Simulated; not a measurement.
TiNbC2:

```
Nb Ti C
1.0
     1.56522    0.90368    5.09669
    -1.56522    0.90368    5.09669
     0.00000   -1.80736    5.09669
Nb Ti C
1 1 2
Direct
  0.00000 0.00000 0.00000
  0.50000 0.50000 0.50000
  0.24757 0.24757 0.24757
  0.75243 0.75243 0.75243
```

The cell comes from a database or a generator and needn't be the stable form of this composition.

* Program: an electronic-structure code
* Task: relaxation of cell and atoms
* Functional: PBE0
* Potentials or basis: built-in PAW
* Cutoff: 420 eV (not typed: the program's choice for these potentials)
* k mesh: 6 × 6 × 6
* Occupations: fermi-dirac, width 0.05 eV
* Spin: no spin polarisation

At the start: volume 10.81 Å³/atom.

Question: Where does the relaxation end?

Answer: It ends after 8 steps and the volume is 10.51 Å³/atom (-2.8 %); space group R-3m (No. 166, to 0.05 Å).

Step by step:
| step | energy change (eV) | largest force (eV/Å) | volume (Å³) |
| --- | --- | --- | --- |
| 1 | 0.0000 | 0.2598 | 43.25 |
| 2 | -0.0311 | 0.2241 | 41.62 |
| 3 | -0.0363 | 0.0088 | 42.05 |
| 4 | -0.0362 | 0.0293 | 42.10 |
| 5 | -0.0369 | 0.0007 | 42.04 |
| 6 | -0.0353 | 0.0008 | 42.04 |
| 7 | -0.0353 | 0.0011 | 42.03 |
| 8 | -0.0353 | 0.0011 | 42.03 |

Final structure:
```yaml
crystal:
  lattice:
    - [1.54999, 0.89488, 5.05007]
    - [-1.54999, 0.89488, 5.05007]
    - [0.00000, -1.78977, 5.05007]
  atoms:
    - { symbol: Nb, position: [0.00000, 0.00000, 0.00000] }
    - { symbol: Ti, position: [0.50000, 0.50000, 0.50000] }
    - { symbol: C, position: [0.24806, 0.24806, 0.24806] }
    - { symbol: C, position: [0.75194, 0.75194, 0.75194] }
```

Caveat: the k mesh is coarse (spacing up to 0.39 Å⁻¹), so the values aren't converged, least of all with exact exchange; the plane-wave basis is chosen anew once the cell has moved, so the energies of steps on either side of that aren't comparable; the PAW data sets come from PBE, with cores solved anew for the run's functional, which leaves a small shift of forces and pressure.

The PBE0 cell relaxation behind this (4 atoms in its input) took 3 min of wall time on one NVIDIA H100 GPU, with 2 threads of AMD EPYC 7R13 (Zen 3). The host was shared, so the time is rough. The program was a development build.
